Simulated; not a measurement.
# GaH₄+ (singlet): correlated methods under varied settings at distance H3–H5 = 0.841 Å

Aim: run GaH₄+ (singlet) at one geometry under a spread of methods and options, and see what each costs and gives.

The runs use an electronic-structure code, Gaussian basis; the settings change from run to run.

45 further runs of the same task are left out: 24 for a known fault of the program, 16 that didn't finish, 5 set aside as unsound or not needed.

## Step 1: The geometry

The geometry derives from a PBE0/def2-TZVP stationary point (not a proven minimum). One bond is set to the value named and the two fragments are kept rigid. No spin-orbit coupling is included. The filled d shell of Ga may be among the frozen orbitals whatever the setting's name suggests; the logs give the count.

5 atoms, charge 1, spin multiplicity 1.

Atoms are counted from 1 here; the program's logs count them from 0.

Bond lengths: Ga1–H2 1.527 Å, Ga1–H4 1.527 Å, H3–H5 0.841 Å. Angles: H2–Ga1–H4 169.3°.

Coordinates:

```tsv
atom	x (Å)	y (Å)	z (Å)
Ga1	0.00000	0.00104	-0.05519
H2	0.00000	1.52171	-0.19792
H3	0.00000	0.38356	2.10689
H4	0.00000	-1.51964	-0.19792
H5	0.00000	-0.45744	2.10689
```

## Step 2: BCCD(T) on UHF/STO-3G

in.yaml

```yaml
crystal:
  periodic: [false, false, false]
  atoms:
    - {symbol: Ga, position_ang: [0.000000, 0.001038, -0.055194]}
    - {symbol: H, position_ang: [0.000000, 1.521711, -0.197915]}
    - {symbol: H, position_ang: [0.000000, 0.383560, 2.106890]}
    - {symbol: H, position_ang: [0.000000, -1.519635, -0.197915]}
    - {symbol: H, position_ang: [0.000000, -0.457440, 2.106890]}
basis:
  gaussian: {orbitals: STO-3G}
total_charge: 1
magnetization: {spin_polarized: true, initial_magnetization: 0}
correlation: {method: bccd_t, electrons: all}
scf: {lower_state_search: off}
```

Run with:

```sh
$ dft run in.yaml --threads 1 --pin off --events-out ev --progress --plain --max-ram 2393MiB
```

Standard output (excerpt; [...] marks lines left out):

```text
Functional definition: HF
  name "HF"
  cite "Fock, Z. Phys. 61, 126 (1930) doi:10.1007/BF01340294"
  parent pbe
[...]
224 factors; integrals over basis functions are off by at most 9.4e-5 eV
[...]
mean field -51780.67152441 eV, -1902.9045803223 hartree, gradient 3.8e-6 eV, S^2 0.000000; 0 other end points of the search recorded, 0 dependent functions left out
reference -51780.67152441 eV, -1902.9045803223 hartree; 17, 17 occupied and 5, 5 virtual orbitals, 224 factors
second order -1.58646292 eV of doubles, -0.00000000 eV of singles
cycle   1  -1.96709108 eV  change   -3.8e-1 eV  update   8.8e-2
[...]
cycle  14  -2.39437384 eV  change    3.7e-7 eV  update   3.3e-5
perturbative correction -0.09388687 eV, -0.0034502788 hartree
Total energy: -51783.15978512 eV, -1902.9960222166 hartree
Checks for a lower state left out: stability, starts, cluster_reference, orbital_swaps, neighbouring_geometries, increment
```

It took 0.81 s on 1 thread of Arm Neoverse V1, shared host.

From the report: ⟨S²⟩ of the determinant 0.000 (pure singlet: 0.00); correlation -2.4883 eV; largest double amplitude 0.11.

## Step 3: CCSD(T) on RHF/cc-pVDZ

in.yaml: that of step 2 with these lines changed.

```diff
@@ -9,6 +9,6 @@
 basis:
-  gaussian: {orbitals: STO-3G}
+  gaussian: {orbitals: cc-pVDZ}
 total_charge: 1
-magnetization: {spin_polarized: true, initial_magnetization: 0}
-correlation: {method: bccd_t, electrons: all}
-scf: {lower_state_search: off}
+magnetization: {spin_polarized: false}
+correlation: {method: ccsd_t, electrons: valence}
+scf: {omitted_lower_state_checks: [cluster_reference]}
```

The command is unchanged.

Standard output (excerpt; [...] marks lines left out):

```text
Functional definition: HF
  name "HF"
  cite "Fock, Z. Phys. 61, 126 (1930) doi:10.1007/BF01340294"
  parent pbe
[...]
494 factors; integrals over basis functions are off by at most 1.3e-3 eV
[...]
mean field -52387.80536403 eV, -1925.2163373983 hartree, gradient 8.8e-6 eV, S^2 0.000000; 0 other end points of the search recorded, 0 dependent functions left out
9 core orbitals not correlated: weight in the atoms' cores, before any rotation towards them, 1.000 or more for the frozen orbitals, at most 0.000 for the correlated occupied ones
reference -52387.80536403 eV, -1925.2163373983 hartree; 8, 8 occupied and 30, 30 virtual orbitals, 494 factors
second order -2.65517568 eV of doubles, -0.00000000 eV of singles
cycle   1  -3.12830185 eV  change   -4.7e-1 eV  update   5.7e-2
[...]
cycle   8  -3.36053239 eV  change   -1.0e-5 eV  update   7.4e-6
perturbative correction -0.06177039 eV, -0.0022700199 hartree
Total energy: -52391.22766680 eV, -1925.3421047055 hartree
Checks for a lower state left out: cluster_reference
```

It took 0.66 s on 1 thread of Arm Neoverse V1, shared host.

From the report: correlation -3.4223 eV; T1 0.007; largest double amplitude 0.08.

## Step 4: FCI/STO-3G

in.yaml: that of step 3 with these lines changed.

```diff
@@ -9,6 +9,6 @@
 basis:
-  gaussian: {orbitals: cc-pVDZ}
+  gaussian: {orbitals: STO-3G}
 total_charge: 1
-magnetization: {spin_polarized: false}
-correlation: {method: ccsd_t, electrons: valence}
-scf: {omitted_lower_state_checks: [cluster_reference]}
+hamiltonian: {pseudopotentials: {relativity: none}}
+correlation: {method: fci, electrons: outside_noble_gas}
+output: {forces: true}
```

The command is unchanged.

Standard output (excerpt; [...] marks lines left out):

```text
Functional definition: HF
  name "HF"
  cite "Fock, Z. Phys. 61, 126 (1930) doi:10.1007/BF01340294"
  parent pbe
[...]
270 factors; integrals over basis functions are off by at most 4.2e-8 eV
[...]
mean field -51780.67160636 eV, -1902.9045833339 hartree, gradient 5.1e-6 eV, S^2 0.000000; 0 other end points of the search recorded, 0 dependent functions left out
14 core orbitals not correlated, not the lowest: weight in the atoms' cores, before any rotation towards them, 0.831 or more for the frozen orbitals, at most 0.138 for the correlated occupied ones
reference -51780.67160636 eV, -1902.9045833339 hartree; 3, 3 occupied and 5, 5 virtual orbitals, 270 factors
state -51782.18100876 eV, -1902.9600528491 hartree
[...]
Total energy: -51782.18100876 eV, -1902.9600528491 hartree
Atom 0 at     0.000000     0.001038    -0.055194 Å, force     0.000000    -0.011593    -1.457430 eV/Å
Atom 1 at     0.000000     1.521711    -0.197915 Å, force    -0.000000    -2.506995     0.473077 eV/Å
Atom 2 at     0.000000     0.383560     2.106890 Å, force     0.000000    -2.341341     0.276579 eV/Å
Atom 3 at     0.000000    -1.519635    -0.197915 Å, force    -0.000000     2.505629     0.444815 eV/Å
Atom 4 at     0.000000    -0.457440     2.106890 Å, force    -0.000000     2.354301     0.262959 eV/Å
Dipole moment:    -0.000000    -0.003428     0.258704 e Å
```

It took 0.72 s on 1 thread of Arm Neoverse V1, shared host.

From the report: 1,666 determinants, symmetry A'.

## Step 5: MRCISD+Q(2,3)/6-31G*

in.yaml: that of step 4 with these lines changed.

```diff
@@ -9,6 +9,4 @@
 basis:
-  gaussian: {orbitals: STO-3G}
+  gaussian: {orbitals: "6-31G*"}
 total_charge: 1
-hamiltonian: {pseudopotentials: {relativity: none}}
-correlation: {method: fci, electrons: outside_noble_gas}
-output: {forces: true}
+correlation: {method: fic_mrcisd_q, electrons: outside_noble_gas, active_space: {window: {electrons: 2, orbitals: 3}}}
```

Same command.

Standard output (excerpt; [...] marks lines left out):

```text
Functional definition: HF
  name "HF"
  cite "Fock, Z. Phys. 61, 126 (1930) doi:10.1007/BF01340294"
  parent pbe
[...]
439 factors; integrals over basis functions are off by at most 9.8e-4 eV
[...]
mean field -52380.69926837 eV, -1924.9551931994 hartree, gradient 1.8e-6 eV, S^2 0.000000; 0 other end points of the search recorded, 0 dependent functions left out
reference -52380.69926837 eV, -1924.9551931994 hartree; 17, 17 occupied and 26, 26 virtual orbitals, 439 factors
state -52381.40992895 eV, -1924.9813094939 hartree
contracted CI cycle   1: correlation 0.00000000 eV, 0.0000000000 hartree, residual 8.09e0 eV
contracted CI cycle   2: correlation -1.42140576 eV, -0.0522356982 hartree, residual 1.64e0 eV
contracted CI cycle   3: correlation -1.48398449 eV, -0.0545354241 hartree, residual 5.86e-1 eV
contracted CI cycle   4: correlation -1.49151796 eV, -0.0548122742 hartree, residual 2.27e-1 eV
[...]
contracted CI cycle   6: correlation -1.69937696 eV, -0.0624509514 hartree, residual 3.10e-2 eV
contracted CI cycle   7: correlation -1.69939685 eV, -0.0624516823 hartree, residual 1.06e-2 eV
contracted CI cycle   8: correlation -1.69939909 eV, -0.0624517648 hartree, residual 3.52e-3 eV
contracted CI cycle   9: correlation -1.69939934 eV, -0.0624517739 hartree, residual 1.28e-3 eV
contracted CI cycle  10: correlation -1.69939937 eV, -0.0624517750 hartree, residual 4.42e-4 eV
state -52381.19649201 eV, -1924.9734658310 hartree; corrected -52382.97163629 eV, -1925.0387011801 hartree
state -52381.19649201 eV, -1924.9734658310 hartree; corrected -52382.97163629 eV, -1925.0387011801 hartree
the orbitals are reached from a further start. From the first start the search ends at -52381.40992518 eV, -1924.9813093555 hartree
WARN: the results are in doubt because another end's mean lies 0.213 eV lower, and its corrected mean 0.005 eV higher
Total energy: -52382.97163629 eV, -1925.0387011801 hartree
In doubt: another end's mean lies 0.213 eV lower, and its corrected mean 0.005 eV higher
```

It took 2.6 s on 1 thread of Arm Neoverse V1, shared host.

From the report: 5 determinants; active occupations 1.97, 0.02, 0.01. Mind the lines of doubt at the end of the log.

## Step 6: CCSD(T) on UHF/cc-pVDZ

in.yaml: that of step 5 with these lines changed.

```diff
@@ -9,4 +9,5 @@
 basis:
-  gaussian: {orbitals: "6-31G*"}
+  gaussian: {orbitals: cc-pVDZ}
 total_charge: 1
-correlation: {method: fic_mrcisd_q, electrons: outside_noble_gas, active_space: {window: {electrons: 2, orbitals: 3}}}
+magnetization: {spin_polarized: true, initial_magnetization: 0}
+correlation: {method: ccsd_t, electrons: all}
```

Launched as before.

Standard output (excerpt; [...] marks lines left out):

```text
Functional definition: HF
  name "HF"
  cite "Fock, Z. Phys. 61, 126 (1930) doi:10.1007/BF01340294"
  parent pbe
[...]
494 factors; integrals over basis functions are off by at most 1.3e-3 eV
[...]
mean field -52387.80536403 eV, -1925.2163373983 hartree, gradient 3.4e-6 eV, S^2 0.000000; 0 other end points of the search recorded, 0 dependent functions left out
reference -52387.80536403 eV, -1925.2163373983 hartree; 17, 17 occupied and 30, 30 virtual orbitals, 494 factors
second order -2.87982700 eV of doubles, -0.00000000 eV of singles
cycle   1  -3.32301427 eV  change   -4.4e-1 eV  update   5.9e-2
[...]
cycle   7  -3.56753443 eV  change    1.8e-6 eV  update   3.6e-5
perturbative correction -0.07541197 eV, -0.0027713390 hartree
Total energy: -52391.44831043 eV, -1925.3502132093 hartree
```

Wall time 4.6 s (1 thread of Arm Neoverse V1, shared host).

From the report: ⟨S²⟩ of the determinant 0.000 (pure singlet: 0.00); correlation -3.6429 eV; T1 0.005; largest double amplitude 0.08.

## Step 7: CCSD/def2-SVP

in.yaml: that of step 6 with these lines changed.

```diff
@@ -9,5 +9,7 @@
 basis:
-  gaussian: {orbitals: cc-pVDZ}
+  gaussian: {orbitals: def2-SVP}
 total_charge: 1
 magnetization: {spin_polarized: true, initial_magnetization: 0}
-correlation: {method: ccsd_t, electrons: all}
+hamiltonian: {xc: {name: PBE}}
+correlation: {method: ccsd, electrons: outside_noble_gas}
+scf: {lower_state_search: off}
```

Launched as before.

Standard output (excerpt; [...] marks lines left out):

```text
Functional definition: PBE
  name "PBE"
  cite "Perdew, Burke & Ernzerhof, Phys. Rev. Lett. 77, 3865 (1996) doi:10.1103/PhysRevLett.77.3865"
  parent pbe
[...]
529 factors; integrals over basis functions are off by at most 1.5e-3 eV
[...]
mean field -52418.74510881 eV, -1926.3533520472 hartree, gradient 2.3e-6 eV, S^2 0.000000; 0 other end points of the search recorded, 0 dependent functions left out
14 core orbitals not correlated: weight in the atoms' cores, before any rotation towards them, 0.995 or more for the frozen orbitals, at most 0.001 for the correlated occupied ones
reference -52381.25913102 eV, -1924.9757677725 hartree; 3, 3 occupied and 35, 35 virtual orbitals, 529 factors
second order -2.26943949 eV of doubles, -0.24759251 eV of singles
cycle   1  -2.96702260 eV  change   -4.5e-1 eV  update   4.9e-2
[...]
cycle   8  -3.15084181 eV  change   -4.1e-6 eV  update   6.7e-6
Total energy: -52384.40997283 eV, -1925.0915590731 hartree
Checks for a lower state left out: stability, starts, cluster_reference, orbital_swaps, neighbouring_geometries, increment
```

Run time: 1.4 s. Hardware: 1 thread of Arm Neoverse V1, shared host.

From the report: ⟨S²⟩ of the determinant 0.000 (pure singlet: 0.00); correlation -3.1508 eV; T1 0.034; largest double amplitude 0.08. The orbitals are Kohn-Sham ones, so correlation energy and T1 don't compare with those on Hartree-Fock orbitals.

## Step 8: CISD/def2-TZVP

in.yaml: that of step 7 with these lines changed.

```diff
@@ -9,7 +9,6 @@
 basis:
-  gaussian: {orbitals: def2-SVP}
+  gaussian: {orbitals: def2-TZVP}
 total_charge: 1
-magnetization: {spin_polarized: true, initial_magnetization: 0}
-hamiltonian: {xc: {name: PBE}}
-correlation: {method: ccsd, electrons: outside_noble_gas}
-scf: {lower_state_search: off}
+correlation: {active_space: {ras: {orbitals: [3, 0, 55], electrons: 6, max_holes: 2, max_particles: 2}, fixed_orbitals: true}}
+scf: {lower_state_search: light}
+output: {forces: true}
```

Launched as before.

Standard output (excerpt; [...] marks lines left out):

```text
Functional definition: HF
  name "HF"
  cite "Fock, Z. Phys. 61, 126 (1930) doi:10.1007/BF01340294"
  parent pbe
[...]
520 factors; integrals over basis functions are off by at most 1.3e-3 eV
[...]
mean field -52388.79335491 eV, -1925.2526453935 hartree, gradient 3.0e-6 eV, S^2 0.000000; 0 other end points of the search recorded, 0 dependent functions left out
reference -52388.79335491 eV, -1925.2526453935 hartree; 17, 17 occupied and 55, 55 virtual orbitals, 520 factors
state -52391.71665565 eV, -1925.3600747140 hartree
[...]
Total energy: -52391.71665565 eV, -1925.3600747140 hartree
Atom 0 at     0.000000     0.001038    -0.055194 Å, force     0.000000    -0.028764     0.032328 eV/Å
Atom 1 at     0.000000     1.521711    -0.197915 Å, force    -0.000000     0.204878    -0.042844 eV/Å
Atom 2 at     0.000000     0.383560     2.106890 Å, force     0.000000    -2.167775     0.058788 eV/Å
Atom 3 at     0.000000    -1.519635    -0.197915 Å, force    -0.000000    -0.203076    -0.073971 eV/Å
Atom 4 at     0.000000    -0.457440     2.106890 Å, force    -0.000000     2.194738     0.025698 eV/Å
Dipole moment:     0.000000    -0.003406     0.230717 e Å
```

It took 6.5 s on 1 thread of Arm Neoverse V1, shared host; peak memory 0.42 GiB.

From the report: 21,394 determinants.

## Step 9: MRCISD+Q(relaxed)(4,6)/cc-pVDZ

in.yaml: that of step 8 with these lines changed.

```diff
@@ -9,6 +9,5 @@
 basis:
-  gaussian: {orbitals: def2-TZVP}
+  gaussian: {orbitals: cc-pVDZ}
 total_charge: 1
-correlation: {active_space: {ras: {orbitals: [3, 0, 55], electrons: 6, max_holes: 2, max_particles: 2}, fixed_orbitals: true}}
-scf: {lower_state_search: light}
-output: {forces: true}
+hamiltonian: {pseudopotentials: {relativity: none}}
+correlation: {method: fic_mrcisd_q_relaxed, electrons: outside_noble_gas, active_space: {window: {electrons: 4, orbitals: 6}}}
```

Same command.

Standard output (excerpt; [...] marks lines left out):

```text
Functional definition: HF
  name "HF"
  cite "Fock, Z. Phys. 61, 126 (1930) doi:10.1007/BF01340294"
  parent pbe
[...]
494 factors; integrals over basis functions are off by at most 1.3e-3 eV
[...]
mean field -52387.80536403 eV, -1925.2163373983 hartree, gradient 8.8e-6 eV, S^2 0.000000; 0 other end points of the search recorded, 0 dependent functions left out
reference -52387.80536403 eV, -1925.2163373983 hartree; 17, 17 occupied and 30, 30 virtual orbitals, 494 factors
state -52389.08621957 eV, -1925.2634079710 hartree
contracted CI cycle   1: correlation 0.00000000 eV, 0.0000000000 hartree, residual 9.39e0 eV
contracted CI cycle   2: correlation -1.47044340 eV, -0.0540377983 hartree, residual 1.97e0 eV
contracted CI cycle   3: correlation -1.53843870 eV, -0.0565365795 hartree, residual 7.71e-1 eV
contracted CI cycle   4: correlation -1.54983665 eV, -0.0569554464 hartree, residual 3.46e-1 eV
[...]
contracted CI cycle   7: correlation -1.69417167 eV, -0.0622596607 hartree, residual 1.78e-2 eV
contracted CI cycle   8: correlation -1.69417684 eV, -0.0622598504 hartree, residual 6.98e-3 eV
contracted CI cycle   9: correlation -1.69417760 eV, -0.0622598783 hartree, residual 3.10e-3 eV
contracted CI cycle  10: correlation -1.69417772 eV, -0.0622598830 hartree, residual 1.29e-3 eV
contracted CI cycle  11: correlation -1.69417775 eV, -0.0622598838 hartree, residual 4.71e-4 eV
state -52388.95092329 eV, -1925.2584359245 hartree; corrected -52390.70514407 eV, -1925.3229023491 hartree
state -52388.95092329 eV, -1925.2584359245 hartree; corrected -52390.70514407 eV, -1925.3229023491 hartree
the orbitals are reached from a further start. From the first start the search ends at -52389.08613837 eV, -1925.2634049872 hartree
WARN: the results are in doubt because another end's mean lies 0.135 eV lower, and its corrected mean 0.010 eV higher
Total energy: -52390.70514407 eV, -1925.3229023491 hartree
In doubt: another end's mean lies 0.135 eV lower, and its corrected mean 0.010 eV higher
```

It took 5.5 s on 1 thread of Arm Neoverse V1, shared host.

From the report: 113 determinants; active occupations 1.97, 1.96, 0.04, 0.01, 0.01, 0.01. Mind the lines of doubt at the end of the log.

## Step 10: BCCD on RHF/STO-3G

in.yaml: that of step 9 with these lines changed.

```diff
@@ -9,5 +9,5 @@
 basis:
-  gaussian: {orbitals: cc-pVDZ}
+  gaussian: {orbitals: STO-3G, point_charges: [{charge: -0.50, position_ang: [2.852, -0.307, -0.995]}]}
 total_charge: 1
-hamiltonian: {pseudopotentials: {relativity: none}}
-correlation: {method: fic_mrcisd_q_relaxed, electrons: outside_noble_gas, active_space: {window: {electrons: 4, orbitals: 6}}}
+magnetization: {spin_polarized: false}
+correlation: {method: bccd, electrons: outside_noble_gas}
```

Same command.

Standard output (excerpt; [...] marks lines left out):

```text
Functional definition: HF
  name "HF"
  cite "Fock, Z. Phys. 61, 126 (1930) doi:10.1007/BF01340294"
  parent pbe
[...]
224 factors; integrals over basis functions are off by at most 9.4e-5 eV
[...]
mean field -51783.10841977 eV, -1902.9941345749 hartree, gradient 4.7e-6 eV, S^2 0.000000; 0 other end points of the search recorded, 0 dependent functions left out
14 core orbitals not correlated, not the lowest: weight in the atoms' cores, before any rotation towards them, 0.828 or more for the frozen orbitals, at most 0.152 for the correlated occupied ones
reference -51783.10841977 eV, -1902.9941345749 hartree; 3, 3 occupied and 5, 5 virtual orbitals, 224 factors
second order -0.98992078 eV of doubles, -0.00000000 eV of singles
cycle   1  -1.31414912 eV  change   -3.2e-1 eV  update   4.7e-2
[...]
cycle   8  -1.49522186 eV  change   -1.4e-6 eV  update   1.9e-6
Total energy: -51784.60364163 eV, -1903.0490829647 hartree
```

Run time: 0.15 s. Hardware: 1 thread of Arm Neoverse V1, shared host.

From the report: correlation -1.4952 eV; largest double amplitude 0.09.

## Step 11: The runs in one table

 † marks a result that the program doubts.

```tsv
level	correlated	functions	energy (eV)	time
BCCD(T) on UHF/STO-3G	all	22	-51783.1598	0.81 s
CCSD(T) on RHF/cc-pVDZ	valence	47	-52391.2277	0.66 s
FCI/STO-3G	outside noble gas	22	-51782.1810	0.72 s
MRCISD+Q(2,3)/6-31G* †	outside noble gas	43	-52382.9716	2.6 s
CCSD(T) on UHF/cc-pVDZ	all	47	-52391.4483	4.6 s
CCSD/def2-SVP (on PBE orbitals)	outside noble gas	52	-52384.4100	1.4 s
CISD/def2-TZVP	outside noble gas	72	-52391.7167	6.5 s
MRCISD+Q(relaxed)(4,6)/cc-pVDZ †	outside noble gas	47	-52390.7051	5.5 s
BCCD on RHF/STO-3G (beside a point charge)	outside noble gas	22	-51784.6036	0.15 s
```

## Step 12: What came out

| quantity | value |
| --- | --- |
| runs | 9 |
| quickest | BCCD on RHF/STO-3G (beside a point charge), 0.15 s |
| slowest | CISD/def2-TZVP, 6.5 s |

What this shows: Total energies in different bases, with other cores or another treatment of relativity can't be set against each other. CISD/def2-TZVP took 43 times as long as BCCD on RHF/STO-3G (beside a point charge); the jobs differ in more than the method.
